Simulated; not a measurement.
# C4H9GaS: a spread of methods and bases

How do the results and run time of C4H9GaS respond when the settings are drawn wide?

Method: the settings change from run to run; program: unnamed code, Gaussian basis.

## 1. The molecule

An earlier PBE0-D4 in a triple-zeta def2 set relaxation fixed the geometry.

SMILES `C=[C]([GaH2])CSC`, 15 atoms, charge 0, spin multiplicity 1.

Atoms are counted from 1 here; the program's logs count them from 0.

Bond lengths: C1–C2 1.327 Å, C1–H7 1.085 Å, C1–H8 1.090 Å, C2–Ga3 2.002 Å, C2–C4 1.499 Å, Ga3–H9 1.573 Å, Ga3–H10 1.573 Å, C4–S5 1.827 Å, C4–H11 1.095 Å, C4–H12 1.095 Å, S5–C6 1.798 Å, C6–H13 1.091 Å, C6–H14 1.090 Å, C6–H15 1.090 Å. Angles: C2–C1–H7 121.8°, C2–C1–H8 122.2°, H7–C1–H8 116.0°, C1–C2–Ga3 134.3°, C1–C2–C4 122.6°, Ga3–C2–C4 102.3°, C2–Ga3–H9 120.0°, C2–Ga3–H10 117.4°, H9–Ga3–H10 121.5°, C2–C4–S5 105.1°, C2–C4–H11 111.6°, C2–C4–H12 116.4°, S5–C4–H11 103.7°, S5–C4–H12 110.7°, H11–C4–H12 108.5°, C4–S5–C6 100.1°, S5–C6–H13 110.1°, S5–C6–H14 107.3° and more.

Coordinates:

| atom | x (Å) | y (Å) | z (Å) |
| --- | --- | --- | --- |
| C1 | 0.3166 | -1.9522 | 0.8523 |
| C2 | 0.6600 | -0.8882 | 0.1366 |
| Ga3 | 1.6872 | 0.7853 | 0.5261 |
| C4 | 0.0585 | -0.5879 | -1.2035 |
| S5 | -0.2157 | 1.2183 | -1.2090 |
| C6 | -1.5758 | 1.3330 | -0.0383 |
| H7 | 0.7370 | -2.1412 | 1.8350 |
| H8 | -0.3938 | -2.6939 | 0.4860 |
| H9 | 1.3458 | 1.6380 | 1.8030 |
| H10 | 2.9972 | 1.0413 | -0.3057 |
| H11 | 0.7790 | -0.7442 | -2.0127 |
| H12 | -0.8648 | -1.1205 | -1.4538 |
| H13 | -1.3604 | 0.7337 | 0.8474 |
| H14 | -1.6708 | 2.3805 | 0.2459 |
| H15 | -2.5000 | 0.9980 | -0.5093 |

## 2. B97/cc-pVTZ-DK

This run has unrestricted orbitals, a point charge of -1.00 e beside it, relativity set to none.

Contents of in.yaml:

```yaml
crystal:
  periodic: [false, false, false]
  atoms:
    - {symbol: C, position_ang: [0.316615, -1.952182, 0.852256]}
    - {symbol: C, position_ang: [0.659994, -0.888210, 0.136647]}
    - {symbol: Ga, position_ang: [1.687199, 0.785251, 0.526093]}
    - {symbol: C, position_ang: [0.058482, -0.587944, -1.203534]}
    - {symbol: S, position_ang: [-0.215735, 1.218340, -1.209047]}
    - {symbol: C, position_ang: [-1.575768, 1.332970, -0.038310]}
    - {symbol: H, position_ang: [0.736986, -2.141151, 1.835026]}
    - {symbol: H, position_ang: [-0.393759, -2.693921, 0.486030]}
    - {symbol: H, position_ang: [1.345763, 1.638004, 1.802971]}
    - {symbol: H, position_ang: [2.997241, 1.041314, -0.305672]}
    - {symbol: H, position_ang: [0.778966, -0.744169, -2.012697]}
    - {symbol: H, position_ang: [-0.864798, -1.120530, -1.453761]}
    - {symbol: H, position_ang: [-1.360443, 0.733687, 0.847432]}
    - {symbol: H, position_ang: [-1.670761, 2.380532, 0.245881]}
    - {symbol: H, position_ang: [-2.499971, 0.998011, -0.509325]}
basis:
  gaussian: {orbitals: cc-pVTZ-DK, point_charges: [{charge: -1.00, position_ang: [7.072, -0.287, -0.162]}]}
magnetization: {spin_polarized: true, initial_magnetization: 0}
hamiltonian: {xc: {name: B97}, pseudopotentials: {relativity: none}}
```

The run is started by

```bash
dft run in.yaml --threads 2 --pin off --events-out ev --progress --plain --max-ram 32768MiB --backend cuda --devices 0, --max-vram 18GiB
```

Output:

```text
Functional definition: B97
  name "B97"
  cite "Becke, J. Chem. Phys. 107, 8554 (1997) doi:10.1063/1.475007"
  parameter cx = 0.1943
  parameter cx0 = 0.8094
  parameter cx1 = 0.5073
  parameter cx2 = 0.7481
  parameter css0 = 0.1737
  parameter css1 = 2.3487
  parameter css2 = -2.4868
  parameter cos0 = 0.9454
  parameter cos1 = 0.7471
  parameter cos2 = -4.5961
  exchange = spin_sum(e_x_unif_s*poly(b97_u_x, cx0, cx1, cx2)) + cx*exact_x
  correlation = spin_sum(e_c_pw_same_spin*poly(b97_u_same, css0, css1, css2))
      + integral(e_c_pw_opposite_spin*poly(b97_u_opposite, cos0, cos1, cos2))
1890 factors; their error is unknown
mean field evaluation 1: about -67186.8124 eV, gradient 5.3e1 eV
mean field evaluation 2: about -67171.1876 eV, gradient 7.4e1 eV
mean field evaluation 4: about -67199.2947 eV, gradient 6.2e0 eV
mean field evaluation 8: about -67199.4743 eV, gradient 4.3e-1 eV
mean field evaluation 16: about -67199.6367 eV, gradient 3.2e-3 eV
mean field -67199.63665495 eV, -2469.5410975199 hartree, gradient 1.0e-5 eV, S^2 0.000000; 0 other end points of the search recorded, 0 dependent functions left out
reference -67199.63668799 eV, -2469.5410987338 hartree; 40, 40 occupied and 283, 283 virtual orbitals, 1890 factors
WARN: the results are in doubt because the basis set is contracted for relativity, which is off
Total energy: -67199.63668799 eV, -2469.5410987338 hartree
In doubt: the basis set is contracted for relativity, which is off
```

Wall time 7.5 s (1 × H100 (card shared with other runs) with 2 threads of AMD EPYC 7R13, shared host); peak host memory 1 GiB.

⟨S²⟩ 0.000. The log holds a warning on this run.

## 3. CCSD/pcseg-2

This run has a point charge of 0.50 e beside it, correlated electrons set to all.

in.yaml: that of step 2 with these lines changed.

```diff
@@ -19,4 +19,4 @@
 basis:
-  gaussian: {orbitals: cc-pVTZ-DK, point_charges: [{charge: -1.00, position_ang: [7.072, -0.287, -0.162]}]}
-magnetization: {spin_polarized: true, initial_magnetization: 0}
-hamiltonian: {xc: {name: B97}, pseudopotentials: {relativity: none}}
+  gaussian: {orbitals: pcseg-2, point_charges: [{charge: 0.50, position_ang: [7.556, 0.278, -0.700]}]}
+hamiltonian: {xc: {name: HF}}
+correlation: {method: ccsd, electrons: all}
```

The command is unchanged.

Output (excerpt; [...] marks lines left out):

```text
Functional definition: HF
  name "HF"
  cite "Fock, Z. Phys. 61, 126 (1930) doi:10.1007/BF01340294"
  parent pbe
[...]
1927 factors; integrals over basis functions are off by at most 9.8e-4 eV
[...]
mean field -67416.72805131 eV, -2477.5190591862 hartree, gradient 5.2e-6 eV, S^2 0.000000; 0 other end points of the search recorded, 0 dependent functions left out
reference -67416.72805131 eV, -2477.5190591862 hartree; 40, 40 occupied and 283, 283 virtual orbitals, 1927 factors
second order -31.43668852 eV of doubles, -0.00000000 eV of singles
cycle   1  -31.62378851 eV  change   -1.9e-1 eV  update   1.4e-1
[...]
cycle   8  -32.76246822 eV  change    7.3e-5 eV  update   7.5e-5
Total energy: -67449.49051953 eV, -2478.7230576860 hartree
```

Run time: 14 s. Hardware: 1 × H100 (card shared with other runs) with 2 threads of AMD EPYC 7R13, shared host; peak host memory 0.84 GiB.

T1 0.010.

## 4. wB97M-V/def2-mTZVPP

Options: high accuracy.

in.yaml: that of step 3 with these lines changed.

```diff
@@ -19,4 +19,5 @@
 basis:
-  gaussian: {orbitals: pcseg-2, point_charges: [{charge: 0.50, position_ang: [7.556, 0.278, -0.700]}]}
-hamiltonian: {xc: {name: HF}}
-correlation: {method: ccsd, electrons: all}
+  gaussian: {orbitals: def2-mTZVPP}
+hamiltonian: {xc: {name: wB97M-V}}
+accuracy: high
+output: {forces: true}
```

The run is started by

```bash
dft run in.yaml --threads 2 --pin off --events-out ev --progress --plain --max-ram 32768MiB --backend cpu
```

Output (excerpt; [...] marks lines left out):

```text
Functional definition: wB97M-V
  name "wB97M-V"
  cite "Mardirossian & Head-Gordon, J. Chem. Phys. 144, 214110 (2016) doi:10.1063/1.4952647"
  cite "Becke, J. Chem. Phys. 107, 8554 (1997) doi:10.1063/1.475007"
  cite "Vydrov & Van Voorhis, J. Chem. Phys. 133, 244103 (2010) doi:10.1063/1.3521275"
  # Of w^i u^j: cxij and so on, Table III.
[...]
  gx(w, u) = 1 - cx + cx01*u + cx10*w
  gss(w, u) = css00 + css04*u^4 + css10*w + css20*w^2 + css43*w^4*u^3
  gos(w, u) = cos00 + cos10*w + (cos20 + cos21*u)*w^2 + (cos60 + cos61*u)*w^6
[...]
      + integral(e_c_pw_mod_opposite_spin*gos(b97_w_opposite, b97_u_opposite)) + vv10(b, c)
4055 factors; integrals over basis functions are off by at most 2.1e-8 eV
590 factors; integrals over basis functions are off by at most 1.9e-9 eV
[...]
Atom 5 at    -1.575768     1.332970    -0.038310 Å, force    -0.295831     0.012250     0.240756 eV/Å
Atom 6 at     0.736986    -2.141151     1.835026 Å, force    -0.011256     0.015795    -0.033295 eV/Å
Atom 7 at    -0.393759    -2.693921     0.486030 Å, force     0.027460     0.028888     0.003391 eV/Å
Atom 8 at     1.345763     1.638004     1.802971 Å, force     0.013217    -0.066347    -0.099108 eV/Å
Atom 9 at     2.997241     1.041314    -0.305672 Å, force    -0.108087    -0.024430     0.057560 eV/Å
Atom 10 at     0.778966    -0.744169    -2.012697 Å, force    -0.025681    -0.038919     0.039100 eV/Å
Atom 11 at    -0.864798    -1.120530    -1.453761 Å, force     0.026067     0.006604     0.018880 eV/Å
Atom 12 at    -1.360443     0.733687     0.847432 Å, force    -0.023581     0.016501    -0.005231 eV/Å
Atom 13 at    -1.670761     2.380532     0.245881 Å, force    -0.013859    -0.039104     0.011688 eV/Å
Atom 14 at    -2.499971     0.998011    -0.509325 Å, force     0.023487     0.007645     0.036108 eV/Å
Dipole moment:    -0.547558    -0.102400    -0.135233 e Å
```

Run time: 96 s. Hardware: 2 threads of AMD EPYC 7R13, shared host; peak memory 1.9 GiB.

Largest force 0.548 eV/Å, dipole 2.75 D.

## 5. wB97X/def2-TZVPP

Set apart from the defaults: the search for lower states set to light.

in.yaml: that of step 4 with these lines changed.

```diff
@@ -19,5 +19,5 @@
 basis:
-  gaussian: {orbitals: def2-mTZVPP}
-hamiltonian: {xc: {name: wB97M-V}}
-accuracy: high
+  gaussian: {orbitals: def2-TZVPP}
+hamiltonian: {xc: {name: wB97X}}
+scf: {lower_state_search: light}
 output: {forces: true}
```

The run is started by

```bash
dft run in.yaml --threads 2 --pin off --events-out ev --progress --plain --max-ram 32768MiB --backend cuda --devices 0, --max-vram 18GiB
```

Output:

```text
Functional definition: wB97X
  name "wB97X"
  cite "Chai & Head-Gordon, J. Chem. Phys. 128, 084106 (2008) doi:10.1063/1.2834918"
  cite "Becke, J. Chem. Phys. 107, 8554 (1997) doi:10.1063/1.475007"
  parameter omega = 0.3/bohr
  parameter cx = 0.157706
  parameter cx1 = 0.726479
  parameter cx2 = 1.04760
  parameter cx3 = -5.70635
  parameter cx4 = 13.2794
  parameter css1 = -4.33879
  parameter css2 = 18.2308
  parameter css3 = -31.7430
  parameter css4 = 17.2901
  parameter cos1 = 2.37031
  parameter cos2 = -11.3995
  parameter cos3 = 6.58405
  parameter cos4 = -3.78132
  # The coefficients of nought are those of the uniform gas.
  exchange = spin_sum(e_x_unif_sr(omega)*poly(b97_u_x, 1 - cx, cx1, cx2, cx3, cx4)) + cx*exact_x_sr(omega)
      + exact_x_lr(omega)
  correlation = spin_sum(e_c_pw_same_spin*poly(b97_u_same, 1, css1, css2, css3, css4))
      + integral(e_c_pw_opposite_spin*poly(b97_u_opposite, 1, cos1, cos2, cos3, cos4))
1945 factors; their error is unknown
470 factors; integrals over basis functions are off by at most 8.7e-6 eV
mean field evaluation 1: about -67503.5327 eV, gradient 5.1e1 eV
mean field evaluation 2: about -67505.3945 eV, gradient 4.6e1 eV
mean field evaluation 4: about -67509.2351 eV, gradient 2.6e0 eV
mean field evaluation 8: about -67509.2533 eV, gradient 6.3e-2 eV
mean field evaluation 16: about -67509.3520 eV, gradient 4.1e-4 eV
mean field -67509.35199078 eV, -2480.9229261789 hartree, gradient 5.9e-5 eV, S^2 0.000000; 0 other end points of the search recorded, 0 dependent functions left out
the calculation of the forces begins
reference -67509.35194911 eV, -2480.9229246474 hartree; 40, 40 occupied and 300, 300 virtual orbitals, 1945 factors
Total energy: -67509.35194911 eV, -2480.9229246474 hartree
Atom 0 at     0.316615    -1.952182     0.852256 Å, force     0.021949     0.012596    -0.030128 eV/Å
Atom 1 at     0.659994    -0.888210     0.136647 Å, force     0.084177    -0.097816     0.241676 eV/Å
Atom 2 at     1.687199     0.785251     0.526093 Å, force     0.098909    -0.001754     0.059604 eV/Å
Atom 3 at     0.058482    -0.587944    -1.203534 Å, force    -0.108093     0.122121    -0.271777 eV/Å
Atom 4 at    -0.215735     1.218340    -1.209047 Å, force    -0.074526    -0.066663    -0.019365 eV/Å
Atom 5 at    -1.575768     1.332970    -0.038310 Å, force    -0.008999     0.025312    -0.030963 eV/Å
Atom 6 at     0.736986    -2.141151     1.835026 Å, force    -0.016931     0.012849    -0.043169 eV/Å
Atom 7 at    -0.393759    -2.693921     0.486030 Å, force     0.035870     0.042845     0.006285 eV/Å
Atom 8 at     1.345763     1.638004     1.802971 Å, force     0.020642    -0.042423    -0.074062 eV/Å
Atom 9 at     2.997241     1.041314    -0.305672 Å, force    -0.069529    -0.009882     0.056451 eV/Å
Atom 10 at     0.778966    -0.744169    -2.012697 Å, force    -0.045463    -0.023866     0.067011 eV/Å
Atom 11 at    -0.864798    -1.120530    -1.453761 Å, force     0.061623     0.026418     0.034107 eV/Å
Atom 12 at    -1.360443     0.733687     0.847432 Å, force    -0.037319     0.041635    -0.037586 eV/Å
Atom 13 at    -1.670761     2.380532     0.245881 Å, force    -0.012940    -0.060758    -0.003544 eV/Å
Atom 14 at    -2.499971     0.998011    -0.509325 Å, force     0.050630     0.019387     0.045461 eV/Å
Dipole moment:    -0.567103    -0.131027    -0.143394 e Å
```

It took 6 s on 1 × H100 (card shared with other runs) with 2 threads of AMD EPYC 7R13, shared host; peak host memory 1 GiB.

Largest force 0.317 eV/Å, dipole 2.88 D.

## 6. B97M-V/def2-mTZVP

Set apart from the defaults: the search for lower states set to light.

in.yaml: that of step 5 with these lines changed.

```diff
@@ -19,4 +19,4 @@
 basis:
-  gaussian: {orbitals: def2-TZVPP}
-hamiltonian: {xc: {name: wB97X}}
+  gaussian: {orbitals: def2-mTZVP}
+hamiltonian: {xc: {name: B97M-V}}
 scf: {lower_state_search: light}
```

The run is started by

```bash
dft run in.yaml --threads 2 --pin off --events-out ev --progress --plain --max-ram 32768MiB --backend cpu
```

Output (excerpt; [...] marks lines left out):

```text
Functional definition: B97M-V
  name "B97M-V"
  cite "Mardirossian & Head-Gordon, J. Chem. Phys. 142, 074111 (2015) doi:10.1063/1.4907719"
  cite "Becke, J. Chem. Phys. 107, 8554 (1997) doi:10.1063/1.475007"
  cite "Vydrov & Van Voorhis, J. Chem. Phys. 133, 244103 (2010) doi:10.1063/1.3521275"
  # Of w^i u^j: cxij and so on, Table III.
[...]
  gx(w, u) = cx00 + cx01*u + cx02*u^2 + (cx10 + cx11*u)*w
  gss(w, u) = css00 + css02*u^2 + css10*w + (css32*w^3 + css42*w^4)*u^2
  gos(w, u) = cos00 + cos01*u + cos03*u^3 + cos10*w + cos32*w^3*u^2
[...]
      + integral(e_c_pw_mod_opposite_spin*gos(b97_w_opposite, b97_u_opposite)) + vv10(b, c)
1733 factors; their error is unknown
[...]
mean field -67495.85626567 eV, -2480.4269674287 hartree, gradient 3.2e-5 eV, S^2 0.000000; 0 other end points of the search recorded, 0 dependent functions left out
[...]
Atom 5 at    -1.575768     1.332970    -0.038310 Å, force    -0.231263     0.018467     0.209653 eV/Å
Atom 6 at     0.736986    -2.141151     1.835026 Å, force    -0.060067    -0.017372    -0.114926 eV/Å
Atom 7 at    -0.393759    -2.693921     0.486030 Å, force     0.046043     0.027737     0.067087 eV/Å
Atom 8 at     1.345763     1.638004     1.802971 Å, force    -0.022924     0.068482     0.101314 eV/Å
Atom 9 at     2.997241     1.041314    -0.305672 Å, force     0.099528     0.024572    -0.055255 eV/Å
Atom 10 at     0.778966    -0.744169    -2.012697 Å, force    -0.117074    -0.022729     0.077929 eV/Å
Atom 11 at    -0.864798    -1.120530    -1.453761 Å, force     0.087548     0.001515    -0.002549 eV/Å
Atom 12 at    -1.360443     0.733687     0.847432 Å, force    -0.090255     0.097817    -0.101890 eV/Å
Atom 13 at    -1.670761     2.380532     0.245881 Å, force    -0.033693    -0.177143    -0.005610 eV/Å
Atom 14 at    -2.499971     0.998011    -0.509325 Å, force     0.096336     0.051858     0.120176 eV/Å
Dipole moment:    -0.579809    -0.130388    -0.153752 e Å
```

Run time: 15 s. Hardware: 2 threads of AMD EPYC 7R13, shared host.

Largest force 0.508 eV/Å, dipole 2.95 D.

## 7. SVWN5/def2-SVP

Set apart from the defaults: atoms shaken by 0.15 Å, a grid of angular degree 11, relativity set to scalar.

Contents of in.yaml:

```yaml
crystal:
  periodic: [false, false, false]
  atoms:
    - {symbol: C, position_ang: [0.496965, -1.621376, 1.106787]}
    - {symbol: C, position_ang: [0.698255, -0.980395, -0.066594]}
    - {symbol: Ga, position_ang: [1.710525, 0.675613, 0.668820]}
    - {symbol: C, position_ang: [0.223769, -0.428313, -1.185114]}
    - {symbol: S, position_ang: [-0.233677, 1.261892, -1.504171]}
    - {symbol: C, position_ang: [-1.638007, 1.234800, -0.248955]}
    - {symbol: H, position_ang: [0.574023, -1.885444, 1.972694]}
    - {symbol: H, position_ang: [-0.255216, -2.615422, 0.640353]}
    - {symbol: H, position_ang: [1.413342, 1.417868, 1.582168]}
    - {symbol: H, position_ang: [3.068631, 1.258135, -0.422789]}
    - {symbol: H, position_ang: [0.885646, -0.711321, -2.358040]}
    - {symbol: H, position_ang: [-0.888822, -1.125747, -1.330990]}
    - {symbol: H, position_ang: [-1.452884, 0.733367, 1.247078]}
    - {symbol: H, position_ang: [-1.746183, 2.196848, 0.341777]}
    - {symbol: H, position_ang: [-2.532141, 0.994562, -0.704824]}
basis:
  gaussian: {orbitals: def2-SVP, final_grid: {core_spheres: 5, valence_spheres: 4, degree: 11}}
hamiltonian: {xc: {name: SVWN5}, pseudopotentials: {relativity: scalar}}
```

The command is unchanged.

Output:

```text
Functional definition: SVWN5
  name "SVWN5"
  cite "Dirac, Proc. Camb. Phil. Soc. 26, 376 (1930) doi:10.1017/S0305004100016108"
  cite "Slater, Phys. Rev. 81, 385 (1951) doi:10.1103/PhysRev.81.385"
  cite "Vosko, Wilk & Nusair, Can. J. Phys. 58, 1200 (1980) doi:10.1139/p80-159"
  exchange = slater_x
  correlation = vwn5_c
1714 factors; their error is unknown
mean field evaluation 1: about -67742.8296 eV, gradient 8.8e1 eV
mean field evaluation 2: about -67642.4794 eV, gradient 1.9e2 eV
mean field evaluation 4: about -67761.4192 eV, gradient 1.5e1 eV
mean field evaluation 8: about -67762.2029 eV, gradient 6.7e-1 eV
mean field evaluation 16: about -67762.0859 eV, gradient 3.0e-2 eV
mean field -67762.08586561 eV, -2490.2107247695 hartree, gradient 6.9e-5 eV, S^2 0.000000; 0 other end points of the search recorded, 0 dependent functions left out
reference -67762.08589215 eV, -2490.2107257451 hartree; 40, 40 occupied and 111, 111 virtual orbitals, 1714 factors
Total energy: -67762.08589215 eV, -2490.2107257451 hartree
Relativity: scalar
```

It took 1.3 s on 2 threads of AMD EPYC 7R13, shared host.

## 8. wB97/x2c-TZVPPall

Contents of in.yaml:

```yaml
crystal:
  periodic: [false, false, false]
  atoms:
    - {symbol: C, position_ang: [0.316615, -1.952182, 0.852256]}
    - {symbol: C, position_ang: [0.659994, -0.888210, 0.136647]}
    - {symbol: Ga, position_ang: [1.687199, 0.785251, 0.526093]}
    - {symbol: C, position_ang: [0.058482, -0.587944, -1.203534]}
    - {symbol: S, position_ang: [-0.215735, 1.218340, -1.209047]}
    - {symbol: C, position_ang: [-1.575768, 1.332970, -0.038310]}
    - {symbol: H, position_ang: [0.736986, -2.141151, 1.835026]}
    - {symbol: H, position_ang: [-0.393759, -2.693921, 0.486030]}
    - {symbol: H, position_ang: [1.345763, 1.638004, 1.802971]}
    - {symbol: H, position_ang: [2.997241, 1.041314, -0.305672]}
    - {symbol: H, position_ang: [0.778966, -0.744169, -2.012697]}
    - {symbol: H, position_ang: [-0.864798, -1.120530, -1.453761]}
    - {symbol: H, position_ang: [-1.360443, 0.733687, 0.847432]}
    - {symbol: H, position_ang: [-1.670761, 2.380532, 0.245881]}
    - {symbol: H, position_ang: [-2.499971, 0.998011, -0.509325]}
basis:
  gaussian: {orbitals: x2c-TZVPPall}
hamiltonian: {xc: {name: wB97}}
output: {forces: true}
```

The run is started by

```bash
dft run in.yaml --threads 2 --pin off --events-out ev --progress --plain --max-ram 32768MiB --backend cuda --devices 0, --max-vram 18GiB
```

Output (excerpt; [...] marks lines left out):

```text
Functional definition: wB97
  name "wB97"
  cite "Chai & Head-Gordon, J. Chem. Phys. 128, 084106 (2008) doi:10.1063/1.2834918"
  cite "Becke, J. Chem. Phys. 107, 8554 (1997) doi:10.1063/1.475007"
[...]
  # The coefficients of nought are those of the uniform gas.
[...]
      + integral(e_c_pw_opposite_spin*poly(b97_u_opposite, 1, cos1, cos2, cos3, cos4))
1905 factors; their error is unknown
580 factors; integrals over basis functions are off by at most 2.0e-5 eV
[...]
mean field -68062.21916170 eV, -2501.2404199635 hartree, gradient 4.8e-5 eV, S^2 0.000000; 0 other end points of the search recorded, 0 dependent functions left out
[...]
reference -68062.21914856 eV, -2501.2404194804 hartree; 40, 40 occupied and 300, 300 virtual orbitals, 1905 factors
Total energy: -68062.21914856 eV, -2501.2404194804 hartree
Relativity: scalar
[...]
Atom 5 at    -1.575768     1.332970    -0.038310 Å, force     0.087296     0.003021    -0.110550 eV/Å
Atom 6 at     0.736986    -2.141151     1.835026 Å, force     0.007029     0.005112     0.012973 eV/Å
Atom 7 at    -0.393759    -2.693921     0.486030 Å, force     0.002655     0.013203    -0.022424 eV/Å
Atom 8 at     1.345763     1.638004     1.802971 Å, force     0.061144    -0.158950    -0.268545 eV/Å
Atom 9 at     2.997241     1.041314    -0.305672 Å, force    -0.265315    -0.040356     0.172164 eV/Å
Atom 10 at     0.778966    -0.744169    -2.012697 Å, force    -0.005954    -0.030453     0.033393 eV/Å
Atom 11 at    -0.864798    -1.120530    -1.453761 Å, force     0.017992    -0.000944     0.032231 eV/Å
Atom 12 at    -1.360443     0.733687     0.847432 Å, force    -0.020853     0.006757     0.010862 eV/Å
Atom 13 at    -1.670761     2.380532     0.245881 Å, force    -0.014947    -0.009650     0.009980 eV/Å
Atom 14 at    -2.499971     0.998011    -0.509325 Å, force     0.005866     0.000931     0.023122 eV/Å
Dipole moment:    -0.557926    -0.131755    -0.138042 e Å
```

It took 4.6 s on 1 × H100 (card shared with other runs) with 2 threads of AMD EPYC 7R13, shared host; peak host memory 0.97 GiB.

Largest force 0.446 eV/Å, dipole 2.83 D.

(Continued in part 2 of 2.)
